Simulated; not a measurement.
# LaRuSi (LaSiRu-type): exact exchange against the cheap answer, part 4 of 4

Aim: see how the gap and pressure of LaRuSi (LaSiRu-type) move with the amount and range of exact exchange, and what each run costs.

DFT at several levels, plane waves, PAW. Earlier steps stand in the parts before.

**5. PBE0 form (fraction 0.15)**

The input, input.yaml:

```yaml
crystal:
  lattice:
    - [4.2337506854, 0.0, 0.0]
    - [0.0, 4.2337506854, 0.0]
    - [0.0, 0.0, 7.0021359383]
  atoms:
    - { symbol: La, position: [0.5, 0.0, 0.678820039] }
    - { symbol: La, position: [0.0, 0.5, 0.321179961] }
    - { symbol: Si, position: [0.5, 0.0, 0.1702248609] }
    - { symbol: Si, position: [0.0, 0.5, 0.8297751391] }
    - { symbol: Ru, position: [0.0, 0.0, 0.0] }
    - { symbol: Ru, position: [0.5, 0.5, 0.0] }
basis:
  ecutwfc: 420
  ecutrho_ratio: 4
kpoints:
  mp_grid: { grid: [4, 4, 4] }
hamiltonian:
  xc: { exchange: pbe, correlation: pbe, exx: { coeff: 0.15 } }
scf:
  occupations: { method: gaussian, width: 0.05 }
  n_extra_bands: 16
output:
  forces: true
  stress: true
  eigenvalues: true
  populations: true
  hubbard: { sites: [{ species: La, l: f }] }
  dos: { projected: true, de: 0.02 }
```

Run with:

```
dft run input.yaml --threads 8 --pin off --max-ram 12288MiB --backend cpu --events-out ev --progress --plain --runs-dir out
```

The log of the run:

```text
Warning: output.stress: scf.convergence.dr2_threshold = 1e-7 eV (the SCF's general default) is looser than the 6e-10 eV advised for a printed stress (1e-10 eV for each atom of the cell: 6). What an SCF threshold leaves in a stress goes as its square root, and in the free energy as the threshold itself, and one threshold admits the most on a small cell: of the crystals measured, under no hybrid functional and no lock of the moments, on runs that ended without the residual-converged pass, on stresses that held no estimate of that error, the worst erred by over 100 MPa in a component at 1e-7 eV an atom and by under 5 at 1e-10. Set scf.convergence.dr2_threshold to 6e-10 eV or tighter. The threshold is an SCF's pass mark: one that does not reach it within its budget of iterations ends unconverged, or closes short of it on a stop that the run arms, and scf.convergence.dr2_threshold's page says what that costs each kind of run
Warning: output.stress: scf.exx.energy_threshold = 1e-6 eV is looser than the 6e-8 eV advised for a stress under a hybrid functional (1e-8 eV for each atom of the cell: 6). Every SCF of the exchange loop can meet its threshold on dr2 while the loop round them stops early: no threshold on dr2 bounds what that leaves in the stress. Set scf.exx.energy_threshold to 6e-8 eV or tighter. The threshold is the loop's pass mark: a loop that does not reach it within its budget of cycles ends unconverged, and scf.exx.energy_threshold's page has the law
Warning: RAYON_NUM_THREADS=8 ignored (pool sized by the plan → 8); use --threads N
La: projections on atomic orbitals take those of the free atom [Kr 4d10] 4f0 5s2 5p6 5d1 6s2, of charge +0.00 (hamiltonian.pseudopotentials.projection_atoms); the dataset's partial waves leave at most 1.9e-5 of an orbital's norm unspanned inside its sphere
scf.n_extra_bands = 16 over 31 filled bands (N_el = 62.0): the run solves 47 bands
Engine: dft, aarch64-unknown-linux-gnu
Pseudopotentials: kind: paw
Pseudopotential: La, paw, valence charge 11, recommended cutoff 420 eV (normal), La.paw
Pseudopotential: Si, paw, valence charge 4, recommended cutoff 420 eV (normal), Si.paw
Pseudopotential: Ru, paw, valence charge 16, recommended cutoff 420 eV (normal), Ru.paw
Functional definition: unnamed
  parameter a_1 = 0.15
  exchange = (1 - a_1)*pbe_x + a_1*exact_x
  correlation = pbe_c
Crystal: 6 atoms, lattice volume = 125.511 Å³
Basis set: ecut = 420 eV, 2447 PW (Γ), exchange–correlation on 60×60×96 points (8 copies of the dense FFT grid, shifted against one another)
Bands: 47, of which v1, the nominal top of the filled ones, is band 31 counted from 1 (30 counted from 0)
Symmetry: 16 space group operations
Space group: P4/nmm (ITA 129), of the structure as read, at distance tolerance 5.0e-5 Å
k-points: 18 of 64
Non-local potential: La, projectors of the file, l = 0: 3, l = 1: 2, l = 2: 2, l = 3: 3
Non-local potential: Si, projectors of the file, l = 0: 2, l = 1: 2, l = 2: 2
Non-local potential: Ru, projectors of the file, l = 0: 3, l = 1: 2, l = 2: 2, l = 3: 1
PAW form: soft (Blöchl's): semilocal exchange-correlation on the pseudo side does not see the compensation charge
PAW frozen core: La, regenerated for the run's functional, and the local potential with it (the file was generated under x = pbe(κ = 0.804, μ = 0.2195149727645171), c = pbe(β = 0.06672455060314922))
PAW frozen core: Si, regenerated for the run's functional, and the local potential with it (the file was generated under x = pbe(κ = 0.804, μ = 0.2195149727645171), c = pbe(β = 0.06672455060314922))
PAW frozen core: Ru, regenerated for the run's functional, and the local potential with it (the file was generated under x = pbe(κ = 0.804, μ = 0.2195149727645171), c = pbe(β = 0.06672455060314922))
PAW one-centre angular grid: La, 590 points (default); XC on 64 Gauss nodes
PAW one-centre angular grid: Si, 110 points (default); XC on 64 Gauss nodes
PAW one-centre angular grid: Ru, 590 points (default); XC on 64 Gauss nodes
Initial density: superposition of atomic densities (neutral atoms: chi_scale 0, normalization atom), corrected by the library's trained network
Initial wavefunctions: pseudopotential atomic-orbital guess
Functional: x = pbe(κ = 0.804, μ = 0.2195149727645171), c = pbe(β = 0.06672455060314922), warm-up for x = 0.85 pbe(κ = 0.804, μ = 0.2195149727645171) + 0.15 exact, c = pbe(β = 0.06672455060314922)
SCF iter   1: F=—  HF=-25533.842381 eV  |F-HF|=—  |Δ(HF+E_count)|=         —  Δρ=2.73e-3  dr2=1.05e-2  ethr=1.77e-3  ⟨swp⟩=5.2  Hψ=3734  notcnv=0
preconditioner: auto → Kerker (q_TF=auto, 2.426 Å⁻¹)  [metal: Δε(μ)=0.035 eV  Ē_g=8.824 eV  σ=0.050 eV  W_gap=0.34  n_scr=36 (ndim 8)  ℏωp=21.5 eV  f_vac=0.000  D(μ)=5.75/eV (n_scr^D=46)]
SCF iter   2: F=—  HF=-25533.845074 eV  |F-HF|=—  |Δ(HF+E_count)|=   2.69e-3  Δρ=1.54e-3  dr2=3.66e-3  ethr=1.70e-5  ⟨swp⟩=4.8  Hψ=2332  notcnv=0
iter 3 solved again at ethr=1.42e-7 eV; its pass at ethr=5.91e-6 eV (dr2=8.82e-5 eV) is discarded
SCF iter   3: F=—  HF=-25533.845360 eV  |F-HF|=—  |Δ(HF+E_count)|=   2.85e-4  Δρ=2.58e-4  dr2=8.12e-5  ethr=1.42e-7  ⟨swp⟩=5.0  Hψ=3711  notcnv=0
SCF iter   4: F=—  HF=-25533.845353 eV  |F-HF|=—  |Δ(HF+E_count)|=   6.98e-6  Δρ=8.12e-5  dr2=1.26e-5  ethr=1.31e-7  ⟨swp⟩=3.9  Hψ=1574  notcnv=1
SCF iter   5: F=—  HF=-25533.845353 eV  |F-HF|=—  |Δ(HF+E_count)|=   6.25e-7  Δρ=1.70e-5  dr2=1.15e-6  ethr=2.03e-8  ⟨swp⟩=3.9  Hψ=1615  notcnv=0
SCF iter   6: F=—  HF=-25533.845353 eV  |F-HF|=—  |Δ(HF+E_count)|=   1.90e-7  Δρ=1.17e-5  dr2=3.26e-7  ethr=1.86e-9  ⟨swp⟩=4.4  Hψ=1771  notcnv=0
SCF iter   7: F=—  HF=-25533.845353 eV  |F-HF|=—  |Δ(HF+E_count)|=   2.80e-8  Δρ=1.87e-6  dr2=6.53e-9  ethr=5.25e-10  ⟨swp⟩=3.3  Hψ=1579  notcnv=0
SCF iter   8: F=-25533.845353 eV  HF=-25533.845353 eV  |F-HF|=6.00e-10  |Δ(HF+E_count)|=   3.77e-9  Δρ=6.04e-7  dr2=8.65e-10  ethr=1.05e-11  ⟨swp⟩=5.1  Hψ=2332  notcnv=0
SCF 1 converged in 8 iterations: F = -25533.845353 eV  dr2 = 8.65e-10
Initial density: handed on by an earlier stage of this run
Initial wavefunctions: those handed on with the density
Functional: x = 0.85 pbe(κ = 0.804, μ = 0.2195149727645171) + 0.15 exact, c = pbe(β = 0.06672455060314922)
Frozen-core exchange: fock
iter 1 solved again at ethr=3.07e-4 eV; its pass at ethr=1.00e-1 eV (dr2=1.90e-1 eV) is discarded
[... 1 line left out ...]
eigensolver tolerance schedule calibrated: the retry pair's looser diagonalisation under-reported the residual by θ = 0.30 (0.12/decade); ethr = c·dr2/N_el runs at the constant in force after the calibration composes with the one it found (an armed cap, an earlier calibration), c = 7.1e-2
preconditioner: auto → none  [insulator: Δε(μ)=0.074 eV  Ē_g=10.871 eV  σ=0.050 eV  W_gap=0.64  n_scr=36 (ndim 8)  ℏωp=21.5 eV  f_vac=0.000  D(μ)=1.72/eV (n_scr^D=6)]
[... 6 lines left out ...]
SCF 2 converged in 7 iterations: F = -25540.319295 eV  dr2 = 5.15e-8
  Residual-converged pass: ⟨swp⟩=4.1  Hψ=2434  notcnv=0  max |occ|·‖R‖ = 6.4e-6 eV (tolerance 6.7e-6 eV)  dr2=6.15e-8  dr2_onsite=3.10e-9  max |Δocc| = 4.5e-9
hybrid outer 1: dexx = +1.550e-2 eV, tail = 7.34e-3 eV
Frozen-core exchange: fock
[... 1 line left out ...]
preconditioner: auto → none  [insulator: Δε(μ)=0.213 eV  Ē_g=10.654 eV  σ=0.050 eV  W_gap=0.75  n_scr=36 (ndim 8)  ℏωp=21.5 eV  f_vac=0.000  D(μ)=1.12/eV (n_scr^D=2)]
[... 4 lines left out ...]
SCF 3 stopped early in 5 iterations: F = -25540.337805 eV  dr2 = 2.57e-5
  Residual-converged pass: ⟨swp⟩=2.9  Hψ=1764  notcnv=0  max |occ|·‖R‖ = 6.4e-6 eV (tolerance 6.7e-6 eV)  dr2=2.57e-5  dr2_onsite=1.40e-6  max |Δocc| = 4.5e-13
hybrid outer 2: dexx = +6.775e-4 eV, tail = 1.66e-4 eV, Δε = 6.92e-2 eV (about 7.30e-3 eV left of the loop's levels), ΔF = 5.07e-2 eV/Å (tail 5.22e-2)
Frozen-core exchange: fock
[... 1 line left out ...]
preconditioner: auto → none  [insulator: Δε(μ)=0.223 eV  Ē_g=10.640 eV  σ=0.050 eV  W_gap=0.75  n_scr=36 (ndim 8)  ℏωp=21.5 eV  f_vac=0.000  D(μ)=1.12/eV (n_scr^D=2)]
[... 7 lines left out ...]
SCF iter   9: F=—  HF=-25540.337843 eV  |F-HF|=—  |Δ(HF+E_count)|=   1.14e-8  Δρ=1.10e-6  dr2=8.42e-9  ethr=7.86e-12  ⟨swp⟩=4.9  Hψ=1996  notcnv=0
SCF iter  10: F=—  HF=-25540.337843 eV  |F-HF|=—  |Δ(HF+E_count)|=  5.93e-10  Δρ=3.63e-7  dr2=6.31e-9  ethr=3.44e-12  ⟨swp⟩=3.1  Hψ=1464  notcnv=0
Mixer restart at iter 10: flushing history
SCF iter  11: F=—  HF=-25540.337843 eV  |F-HF|=—  |Δ(HF+E_count)|=   2.95e-8  Δρ=9.23e-7  dr2=1.98e-9  ethr=1.71e-12 (applied; sched 1.00e-12)  ⟨swp⟩=5.0  Hψ=2170  notcnv=0
SCF iter  12: F=—  HF=-25540.337843 eV  |F-HF|=—  |Δ(HF+E_count)|=   1.66e-9  Δρ=4.60e-7  dr2=7.07e-10  ethr=1.51e-12 (applied; sched 1.00e-12)  ⟨swp⟩=4.1  Hψ=1950  notcnv=0
SCF iter  13: F=—  HF=-25540.337843 eV  |F-HF|=—  |Δ(HF+E_count)|=  5.82e-10  Δρ=7.15e-7  dr2=3.40e-9  ethr=1.54e-12 (applied; sched 1.00e-12)  ⟨swp⟩=4.3  Hψ=1915  notcnv=0  recentre
SCF iter  14: F=-25540.337843 eV  HF=-25540.337843 eV  |F-HF|=7.20e-10  |Δ(HF+E_count)|=  3.57e-10  Δρ=5.04e-7  dr2=8.16e-10  ethr=1.50e-12 (applied; sched 1.00e-12)  ⟨swp⟩=4.3  Hψ=1898  notcnv=0
SCF 4 converged in 14 iterations: F = -25540.337843 eV  dr2 = 8.16e-10
  Residual-converged pass: ⟨swp⟩=3.2  Hψ=1876  notcnv=0  max |occ|·‖R‖ = 2.6e-7 eV (tolerance 2.7e-7 eV)  dr2=8.38e-10  dr2_onsite=1.63e-11  max |Δocc| = 6.4e-14
hybrid outer 3: dexx = +2.321e-6 eV, tail = 6.87e-7 eV, Δε = 2.39e-3 eV (about 3.09e-5 eV left of the loop's levels), ΔF = 2.69e-3 eV/Å (tail 7.11e-4)
Frozen-core exchange: fock
SCF iter   1: F=—  HF=-25540.337843 eV  |F-HF|=—  |Δ(HF+E_count)|=         —  Δρ=6.40e-7  dr2=1.01e-9  ethr=2.63e-11  ⟨swp⟩=12.1  Hψ=3240  notcnv=0
preconditioner: auto → none  [insulator: Δε(μ)=0.223 eV  Ē_g=10.639 eV  σ=0.050 eV  W_gap=0.75  n_scr=36 (ndim 8)  ℏωp=21.5 eV  f_vac=0.000  D(μ)=1.12/eV (n_scr^D=2)]
SCF iter   2: F=—  HF=-25540.337843 eV  |F-HF|=—  |Δ(HF+E_count)|=  8.51e-10  Δρ=1.33e-6  dr2=7.54e-9  ethr=1.92e-12 (applied; sched 1.61e-12)  ⟨swp⟩=6.6  Hψ=2309  notcnv=0  defer=15
SCF iter   3: F=-25540.337843 eV  HF=-25540.337843 eV  |F-HF|=1.09e-11  |Δ(HF+E_count)|=  8.88e-10  Δρ=2.03e-7  dr2=2.44e-11  ethr=1.70e-12 (applied; sched 1.61e-12)  ⟨swp⟩=5.6  Hψ=2016  notcnv=0  defer=26
SCF 5 converged in 3 iterations: F = -25540.337843 eV  dr2 = 2.44e-11
  Residual-converged pass: ⟨swp⟩=3.1  Hψ=1949  notcnv=0  max |occ|·‖R‖ = 2.6e-7 eV (tolerance 2.7e-7 eV)  dr2=2.27e-11  dr2_onsite=1.52e-12  max |Δocc| = 1.8e-15
hybrid outer 4: dexx = +1.268e-10 eV, tail = 5.24e-11 eV, Δε = 1.82e-5 eV (about 2.85e-6 eV left of the loop's levels), ΔF = 1.92e-5 eV/Å (tail 5.12e-5)
hybrid SCF converged: 4 outer / 29 inner (+8 warm-up), last move |dexx| = 1.27e-10 eV, tail = 5.24e-11 eV
Stability not checked: this state was not tested for a lower state beside it, because the functional holds exact exchange (a hybrid, or Hartree-Fock), whose exchange loop this test does not read (fock_operator; see scf.lower_state_search)
Free energy (F): -25540.337843 eV
Frozen-core exchange: fock
Harris-Foulkes:  -25540.337843 eV  (|F-HF|=1.09e-11)
Internal energy: -25540.336438 eV  (E = F + TS)
E sigma→0 (E₀):  -25540.337141 eV
Entropy (-TS):   -0.001405 eV (-0.234 meV/atom)
Fermi energy:    13.710159 eV
--- Per-component energies (eV) ---
  E_band       = -433.944858
  E_kinetic    = 1507.086787
  E_local      = -6127.662883  (includes V_loc(G=0)·N_el)
  E_nonlocal   = 924.119163
  E_hartree    = 2394.884800
  E_xc         = -670.520328
  E_vxc        = -755.727669  (∫ρ·V_xc dr)
  E_exx        = -114.119738  (= α·E_x^exact, valence–valence)
  E_paw        = -18776.252405  (= ΣΔE_a)
  E_vpaw       = -543.290330  (= ΣTr[D̂ρ^β])
  E_aug_tail   = -0.000317  (compensation charges beyond the density's cutoff)
  E_ewald      = -4677.004062
  E_core_change = -0.867456  (= ΣΔE_core)
  E_smearing   = -0.001405  (= −TS)
  E_closure    = 0.000000  (closes the sum)
  Σ components = -25540.337843   (vs F -25540.337843, Δ=-3.64e-12)
--- Forces (eV/Å), atoms counted from 1 ---
  atom   1  La     0.00000000     0.00000000     0.13021980
  atom   2  La     0.00000000     0.00000000    -0.13021980
  atom   3  Si     0.00000000     0.00000000    -0.38570231
  atom   4  Si     0.00000000     0.00000000     0.38570231
  atom   5  Ru    -0.00000000     0.00000000     0.00000000
  atom   6  Ru     0.00000000     0.00000000     0.00000000
  max |Σ_I F_I| component: 0.00e0 eV/Å
--- Stress (GPa, compression-positive) ---
        0.750195       0.000000       0.000000
        0.000000       0.750195       0.000000
        0.000000       0.000000       0.623075
  P = ⅓ Tr σ = 0.7078 GPa (7.078 kbar)
--- Band table (eV; the first three rows and the last of 18) ---
  k-point 0: bands = ["-61.2398", "-61.2051", "-30.6150", "-30.6150", "-30.4049", "-30.4049", "-30.3502", "-30.2999", "-20.6072", "-20.5066", "-3.9906", "-3.6959", "-3.6959", "-3.5336", "-3.4664", "-3.4664", "3.6244", "4.7108", "8.4347", "9.2054", "9.2054", "9.4387", "9.4739", "10.6408", "11.2133", "11.2133", "12.9471", "12.9471", "12.9939", "13.3998", "14.3697", "14.6897", "14.9692", "15.4911", "16.4546", "16.5539", "16.5539", "16.6094", "16.6094", "16.8162", "17.1332", "17.5355", "17.6787", "17.6787", "17.7665", "17.7880", "17.8374"]
  k-point 1: bands = ["-61.2398", "-61.2050", "-30.6150", "-30.6150", "-30.4049", "-30.4049", "-30.3502", "-30.2998", "-20.6030", "-20.5108", "-3.9501", "-3.7045", "-3.7045", "-3.5904", "-3.4577", "-3.4577", "3.7908", "4.7372", "8.3185", "9.0034", "9.2122", "9.2122", "9.4406", "10.7984", "11.1907", "11.1907", "12.9796", "13.0168", "13.0168", "13.1720", "13.2504", "15.1014", "15.4917", "16.0185", "16.0998", "16.0998", "16.6267", "16.9155", "16.9155", "17.1451", "17.2978", "17.4186", "17.5839", "17.5839", "17.7525", "17.7850", "17.8294"]
  k-point 2: bands = ["-61.2398", "-61.2051", "-30.6150", "-30.6150", "-30.4048", "-30.4048", "-30.3502", "-30.2998", "-20.5985", "-20.5154", "-3.8921", "-3.7125", "-3.7125", "-3.6650", "-3.4496", "-3.4496", "3.9899", "4.7409", "8.2878", "8.4951", "9.2193", "9.2193", "9.4425", "11.0161", "11.1646", "11.1646", "12.4999", "13.0007", "13.1007", "13.1111", "13.1111", "15.4922", "15.5354", "15.7518", "15.7518", "16.5084", "16.8393", "17.0647", "17.2182", "17.2182", "17.3892", "17.4136", "17.4136", "17.7391", "17.7398", "17.7438", "17.7823"]
  k-point 17: bands = ["-61.2222", "-61.2222", "-30.6420", "-30.6420", "-30.3855", "-30.3855", "-30.3220", "-30.3220", "-20.5207", "-20.5207", "-4.0284", "-4.0284", "-3.7045", "-3.7045", "-3.6774", "-3.6774", "5.0877", "5.0877", "8.2199", "8.2199", "10.5623", "10.5623", "10.8938", "10.8938", "11.1545", "11.1545", "11.8762", "11.8762", "12.4061", "12.4061", "12.9706", "12.9706", "14.9384", "14.9384", "16.0224", "16.0224", "17.2276", "17.2276", "17.3759", "17.3759", "17.4658", "17.4658", "17.6506", "17.6506", "17.6738", "17.6738", "17.7510"]
--- Löwdin populations: 6 sites ---
  site symbol       q [e]
     0     La     10.8225
     1     La     10.8225
     2     Si      4.0658
     3     Si      4.0658
     4     Ru     15.9511
     5     Ru     15.9511
  spilling = 0.005183 (of n_electrons = 62.000000)
--- Occupation matrices: 2 shells (Löwdin-built; ε = 2.00e-2, provisional) ---
  La0 f_4F: site group C4v (4mm)
  La0 f_4F -      Tr n = 0.0778  λ = 0.009 0.010 0.010 0.011 0.012 0.012 0.013  [7× z3 0.14 E(0.57)]
  La1 f_4F: site group C4v (4mm)
  La1 f_4F -      Tr n = 0.0778  λ = 0.009 0.010 0.010 0.011 0.012 0.012 0.013  [7× z3 0.14 E(0.57)]
  Tr n, λ and their labels are of the run-group-symmetrised matrices; stabiliser: 32 of 32 elements of G0×{1,Θ} (closed), max defect 4.4e-17 at τ = 4.2e-3
```

Run time: 32 s. Hardware: 8 threads of Arm Neoverse V2, shared host; peak memory 2.9 GiB.

In short: volume 20.918 Å³/atom, pressure 0.71 GPa, metallic.

States per cell in windows of 1 eV (zero at the Fermi level), total and by projection:

| from | to | total | Ru 4d | La 5d | La 4f | Si 3p |
| --- | --- | --- | --- | --- | --- | --- |
| -7 | -6 | 0.00 | 0.00 | 0.00 | 0.00 | 0.00 |
| -6 | -5 | 1.26 | 0.52 | 0.15 | 0.01 | 0.37 |
| -5 | -4 | 4.67 | 2.23 | 0.46 | 0.03 | 1.35 |
| -4 | -3 | 5.59 | 3.33 | 0.60 | 0.04 | 1.24 |
| -3 | -2 | 4.97 | 3.06 | 0.51 | 0.06 | 0.95 |
| -2 | -1 | 6.75 | 4.26 | 1.11 | 0.09 | 0.85 |
| -1 | 0 | 2.61 | 0.76 | 1.14 | 0.06 | 0.37 |
| 0 | 1 | 1.95 | 0.35 | 1.01 | 0.08 | 0.28 |
| 1 | 2 | 4.20 | 0.91 | 2.11 | 0.32 | 0.39 |
| 2 | 3 | 4.38 | 1.41 | 1.23 | 0.81 | 0.57 |

Below -7 eV the file holds 4.0 more states, down to its end at -10 eV.

The projection uses the shells of the potentials' files: it has no valence p orbitals on Ru, so such weight is missing from the shares.

**6. All levels side by side**

This closing draws on all 4 parts.

| level | exact exchange | gap on the mesh (eV) | change of gap (eV) | pressure (GPa) | wall time | CPU time |
| --- | --- | --- | --- | --- | --- | --- |
| PBE | 0.00 | metal | 0 | 2.4 | 1.6 s | 9.7 s |
| ωPBEh | 0.25 | metal | 0 | 0.6 | 30 s | 3.3 min |
| PBE0 form (fraction 0.35) | 0.35 | metal | 0 | -1.3 | 41 s | 4.6 min |
| PBE0 form (fraction 0.15) | 0.15 | metal | 0 | 0.7 | 32 s | 3.6 min |

Changes count from PBE. Times are on 8 threads of Arm Neoverse V2, shared host; the hybrid runs also made densities of states.

Every hybrid shown leaves the cell metallic on this mesh. The pressure spans -1.3 to 2.4 GPa, negative where a level wants a smaller cell on this coarse mesh, whose own error is in all of them. «metal» means no gap on the mesh; bands that overlap can still move apart without opening one. The median run with exact exchange took 22 times the CPU time of the cheap one. Gaps are over this coarse mesh alone, and total energies of different levels can't be compared. The program warned that the SCF threshold is loose for the stress of this hybrid run. For a metal under a hybrid functional this mesh is coarse.
